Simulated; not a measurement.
# Sc2Al: a frozen normal mode, part 2 of 2

This session takes Sc2Al and sets out to freeze in mode 5 at growing amplitude.

DFT PBEsol, scalar-relativistic, plane waves, PAW. The steps go on from the part before.

## (8) At x = 0.120 Å

File input.yaml:

```yaml
crystal:
  lattice:
    - [4.8508989722, 0.0, 0.0]
    - [-2.4254494861, 4.2010017412, 0.0]
    - [0.0, 0.0, 6.0854513202]
  atoms:
    - { symbol: Sc, position: [0.0, 0.0, 0.0] }
    - { symbol: Sc, position: [0.0, 0.0, 0.5] }
    - { symbol: Sc, position: [0.3057420334, 0.6464684333, 0.75] }
    - { symbol: Sc, position: [0.6942579666, 0.3535315667, 0.25] }
    - { symbol: Al, position: [0.3593108568, 0.6856835337, 0.25] }
    - { symbol: Al, position: [0.6406891432, 0.3143164663, 0.75] }
basis:
  ecutwfc: 420
kpoints:
  mp_grid: { grid: [12, 12, 8] }
hamiltonian:
  xc: pbesol
scf:
  occupations: { method: gaussian, width: 0.15 }
output:
  forces: true
  stress: true
  eigenvalues: true
```

Run with:

```console
$ dft run input.yaml --threads 2 --pin off --max-ram 5120MiB --backend cpu --events-out ev --progress --plain --runs-dir out
```

What it wrote, shortened:

```text
[...]
SCF converged after 6 iterations
Free energy (F): -9496.667152 eV
[...]
E sigma→0 (E₀):  -9496.623850 eV
Entropy (-TS):   -0.086605 eV (-14.434 meV/atom)
Fermi energy:    9.345469 eV
[...]
--- Forces (eV/Å), atoms counted from 1 ---
  atom   1  Sc     0.00000000     0.00000000     0.00000000
  atom   2  Sc     0.00000000     0.00000000     0.00000000
  atom   3  Sc     0.25642382     0.29468134     0.00000000
  atom   4  Sc    -0.25642382    -0.29468134     0.00000000
  atom   5  Al    -0.19222246    -0.16856834     0.00000000
  atom   6  Al     0.19222246     0.16856834     0.00000000
[...]
--- Stress (GPa, compression-positive) ---
       -0.368201      -0.491169       0.000000
       -0.491169       0.794257       0.000000
        0.000000       0.000000       0.231078
  P = ⅓ Tr σ = 0.2190 GPa (2.190 kbar)
--- Band table (eV; the first three rows and the last of 370) ---
[...]
```

Wall time 34 s (2 threads of Intel Xeon Platinum 8259CL at 2.50GHz (Skylake/Cascade Lake), shared host); peak memory 1.2 GiB.

## (9) At x = -0.090 Å

File input.yaml:

```yaml
crystal:
  lattice:
    - [4.8508989722, 0.0, 0.0]
    - [-2.4254494861, 4.2010017412, 0.0]
    - [0.0, 0.0, 6.0854513202]
  atoms:
    - { symbol: Sc, position: [0.0, 0.0, 0.0] }
    - { symbol: Sc, position: [0.0, 0.0, 0.5] }
    - { symbol: Sc, position: [0.3540268083, 0.6818153417, 0.75] }
    - { symbol: Sc, position: [0.6459731917, 0.3181846583, 0.25] }
    - { symbol: Al, position: [0.3138501907, 0.6524040164, 0.25] }
    - { symbol: Al, position: [0.6861498093, 0.3475959836, 0.75] }
basis:
  ecutwfc: 420
kpoints:
  mp_grid: { grid: [12, 12, 8] }
hamiltonian:
  xc: pbesol
scf:
  occupations: { method: gaussian, width: 0.15 }
output:
  forces: true
  stress: true
  eigenvalues: true
```

Run with:

```console
$ dft run input.yaml --threads 2 --pin off --max-ram 5120MiB --backend cpu --events-out ev --progress --plain --runs-dir out
```

What it wrote, shortened:

```text
[...]
SCF converged after 6 iterations
Free energy (F): -9496.699461 eV
[...]
E sigma→0 (E₀):  -9496.656028 eV
Entropy (-TS):   -0.086866 eV (-14.478 meV/atom)
Fermi energy:    9.346077 eV
[...]
--- Forces (eV/Å), atoms counted from 1 ---
  atom   1  Sc     0.00000000     0.00000000     0.00000000
  atom   2  Sc     0.00000000     0.00000000     0.00000000
  atom   3  Sc    -0.24254143    -0.22081435     0.00000000
  atom   4  Sc     0.24254143     0.22081435     0.00000000
  atom   5  Al     0.11239465     0.12560901     0.00000000
  atom   6  Al    -0.11239465    -0.12560901     0.00000000
[...]
--- Stress (GPa, compression-positive) ---
        0.537548       0.490990       0.000000
        0.490990      -0.341981       0.000000
        0.000000       0.000000       0.182332
  P = ⅓ Tr σ = 0.1260 GPa (1.260 kbar)
--- Band table (eV; the first three rows and the last of 370) ---
[...]
```

Wall time 35 s (2 threads of Intel Xeon Platinum 8259CL at 2.50GHz (Skylake/Cascade Lake), shared host); peak memory 1.2 GiB.

## (10) Point x = 0.060 Å

File input.yaml:

```yaml
crystal:
  lattice:
    - [4.8508989722, 0.0, 0.0]
    - [-2.4254494861, 4.2010017412, 0.0]
    - [0.0, 0.0, 6.0854513202]
  atoms:
    - { symbol: Sc, position: [0.0, 0.0, 0.0] }
    - { symbol: Sc, position: [0.0, 0.0, 0.5] }
    - { symbol: Sc, position: [0.3195376834, 0.65656755, 0.75] }
    - { symbol: Sc, position: [0.6804623166, 0.34343245, 0.25] }
    - { symbol: Al, position: [0.3463220951, 0.6761751002, 0.25] }
    - { symbol: Al, position: [0.6536779049, 0.3238248998, 0.75] }
basis:
  ecutwfc: 420
kpoints:
  mp_grid: { grid: [12, 12, 8] }
hamiltonian:
  xc: pbesol
scf:
  occupations: { method: gaussian, width: 0.15 }
output:
  forces: true
  stress: true
  eigenvalues: true
```

Run with:

```console
$ dft run input.yaml --threads 2 --pin off --max-ram 5120MiB --backend cpu --events-out ev --progress --plain --runs-dir out
```

What it wrote, shortened:

```text
[...]
SCF converged after 6 iterations
Free energy (F): -9496.723942 eV
[...]
E sigma→0 (E₀):  -9496.680490 eV
Entropy (-TS):   -0.086903 eV (-14.484 meV/atom)
Fermi energy:    9.346587 eV
[...]
--- Forces (eV/Å), atoms counted from 1 ---
  atom   1  Sc     0.00000000    -0.00000000     0.00000000
  atom   2  Sc     0.00000000    -0.00000000     0.00000000
  atom   3  Sc     0.13757587     0.14727859     0.00000000
  atom   4  Sc    -0.13757587    -0.14727859     0.00000000
  atom   5  Al    -0.08931154    -0.08345708     0.00000000
  atom   6  Al     0.08931154     0.08345708     0.00000000
[...]
--- Stress (GPa, compression-positive) ---
       -0.269852      -0.271676       0.000000
       -0.271676       0.319219       0.000000
        0.000000       0.000000       0.144437
  P = ⅓ Tr σ = 0.0646 GPa (0.646 kbar)
--- Band table (eV; the first three rows and the last of 370) ---
[...]
```

It took 34 s on 2 threads of Intel Xeon Platinum 8259CL at 2.50GHz (Skylake/Cascade Lake), shared host; peak memory 1.2 GiB.

## (11) Point x = -0.030 Å

File input.yaml:

```yaml
crystal:
  lattice:
    - [4.8508989722, 0.0, 0.0]
    - [-2.4254494861, 4.2010017412, 0.0]
    - [0.0, 0.0, 6.0854513202]
  atoms:
    - { symbol: Sc, position: [0.0, 0.0, 0.0] }
    - { symbol: Sc, position: [0.0, 0.0, 0.5] }
    - { symbol: Sc, position: [0.3402311583, 0.671716225, 0.75] }
    - { symbol: Sc, position: [0.6597688417, 0.328283775, 0.25] }
    - { symbol: Al, position: [0.3268389525, 0.6619124499, 0.25] }
    - { symbol: Al, position: [0.6731610475, 0.3380875501, 0.75] }
basis:
  ecutwfc: 420
kpoints:
  mp_grid: { grid: [12, 12, 8] }
hamiltonian:
  xc: pbesol
scf:
  occupations: { method: gaussian, width: 0.15 }
output:
  forces: true
  stress: true
  eigenvalues: true
```

Run with:

```console
$ dft run input.yaml --threads 2 --pin off --max-ram 5120MiB --backend cpu --events-out ev --progress --plain --runs-dir out
```

What it wrote, shortened:

```text
Warning: RAYON_NUM_THREADS=2 ignored (pool sized by the plan → 2); use --threads N
[...]
[... 4 set-up lines as earlier in the session ...]
[...]
Crystal: 6 atoms, lattice volume = 124.013 Å³
Basis set: ecut = 420 eV, 2391 PW (Γ), exchange–correlation on 72×72×90 points (8 copies of the dense FFT grid, shifted against one another)
Bands: 31, of which v1, the nominal top of the filled ones, is band 25 counted from 1 (24 counted from 0)
[... 2 set-up lines as earlier in the session ...]
k-points: 370 of 1152
[...]
SCF iter   1: F=—  HF=-9496.749400 eV  |F-HF|=—  |Δ(HF+E_count)|=         —  Δρ=4.96e-3  dr2=3.75e-2  ethr=1.77e-3  ⟨swp⟩=5.7  Hψ=49053  notcnv=0
[...]
SCF iter   6: F=-9496.738175 eV  HF=-9496.738175 eV  |F-HF|=1.45e-8  |Δ(HF+E_count)|=   7.19e-8  Δρ=4.66e-6  dr2=2.40e-8  ethr=2.00e-10  ⟨swp⟩=6.0  Hψ=42614  notcnv=0
[...]
SCF converged after 6 iterations
Free energy (F): -9496.738175 eV
[...]
E sigma→0 (E₀):  -9496.694685 eV
Entropy (-TS):   -0.086980 eV (-14.497 meV/atom)
Fermi energy:    9.346851 eV
[...]
--- Forces (eV/Å), atoms counted from 1 ---
  atom   1  Sc     0.00000000     0.00000000     0.00000000
  atom   2  Sc     0.00000000     0.00000000     0.00000000
  atom   3  Sc    -0.07607276    -0.07363929     0.00000000
  atom   4  Sc     0.07607276     0.07363929     0.00000000
  atom   5  Al     0.04016867     0.04162902     0.00000000
  atom   6  Al    -0.04016867    -0.04162902     0.00000000
[...]
--- Stress (GPa, compression-positive) ---
        0.125588       0.153468       0.000000
        0.153468      -0.169886       0.000000
        0.000000       0.000000       0.122912
  P = ⅓ Tr σ = 0.0262 GPa (0.262 kbar)
--- Band table (eV; the first three rows and the last of 370) ---
[...]
```

It took 34 s on 2 threads of Intel Xeon Platinum 8259CL at 2.50GHz (Skylake/Cascade Lake), shared host; peak memory 1.2 GiB.

## (12) Point x = 0.105 Å

File input.yaml:

```yaml
crystal:
  lattice:
    - [4.8508989722, 0.0, 0.0]
    - [-2.4254494861, 4.2010017412, 0.0]
    - [0.0, 0.0, 6.0854513202]
  atoms:
    - { symbol: Sc, position: [0.0, 0.0, 0.0] }
    - { symbol: Sc, position: [0.0, 0.0, 0.5] }
    - { symbol: Sc, position: [0.3091909459, 0.6489932124, 0.75] }
    - { symbol: Sc, position: [0.6908090541, 0.3510067876, 0.25] }
    - { symbol: Al, position: [0.3560636664, 0.6833064253, 0.25] }
    - { symbol: Al, position: [0.6439363336, 0.3166935747, 0.75] }
basis:
  ecutwfc: 420
kpoints:
  mp_grid: { grid: [12, 12, 8] }
hamiltonian:
  xc: pbesol
scf:
  occupations: { method: gaussian, width: 0.15 }
output:
  forces: true
  stress: true
  eigenvalues: true
```

Run with:

```console
$ dft run input.yaml --threads 2 --pin off --max-ram 5120MiB --backend cpu --events-out ev --progress --plain --runs-dir out
```

What it wrote, shortened:

```text
[...]
SCF converged after 6 iterations
Free energy (F): -9496.684874 eV
[...]
E sigma→0 (E₀):  -9496.641528 eV
Entropy (-TS):   -0.086693 eV (-14.449 meV/atom)
Fermi energy:    9.345829 eV
[...]
--- Forces (eV/Å), atoms counted from 1 ---
  atom   1  Sc     0.00000000     0.00000000    -0.00000000
  atom   2  Sc     0.00000000     0.00000000     0.00000000
  atom   3  Sc     0.22837433     0.25780023     0.00000000
  atom   4  Sc    -0.22837433    -0.25780023     0.00000000
  atom   5  Al    -0.16509242    -0.14703942     0.00000000
  atom   6  Al     0.16509242     0.14703942     0.00000000
[...]
--- Stress (GPa, compression-positive) ---
       -0.356784      -0.441453       0.000000
       -0.441453       0.664732       0.000000
        0.000000       0.000000       0.203897
  P = ⅓ Tr σ = 0.1706 GPa (1.706 kbar)
--- Band table (eV; the first three rows and the last of 370) ---
[...]
```

Run time: 34 s. Hardware: 2 threads of Intel Xeon Platinum 8259CL at 2.50GHz (Skylake/Cascade Lake), shared host; peak memory 1.2 GiB.

## (13) All points together

Collected from the runs (energy zero: the undisturbed cell):

```csv
x (Å),ΔE (meV/cell),force along the mode (eV/Å),pressure (GPa)
-0.120,77.6,1.303,0.2
-0.090,43.5,0.972,0.1
-0.060,19.3,0.645,0.1
-0.030,4.8,0.321,0.0
0.000,0.0,0.000,0.0
0.030,4.8,-0.318,0.0
0.060,19.0,-0.633,0.1
0.090,42.7,-0.946,0.1
0.105,58.1,-1.103,0.2
0.120,75.8,-1.260,0.2
```

## (14) Outcome

The summary covers parts 1 to 2.

```
                                          quantity     value
                   harmonic wavenumber of the mode  145 cm⁻¹
the same from the force at an amplitude of 0.030 Å  145 cm⁻¹
```

What this shows: The force at the smallest amplitude gives 145 cm⁻¹ against 145 cm⁻¹ from the phonon run, so the curve is close to a parabola there. The undisturbed cell stays the lowest of the sampled points.
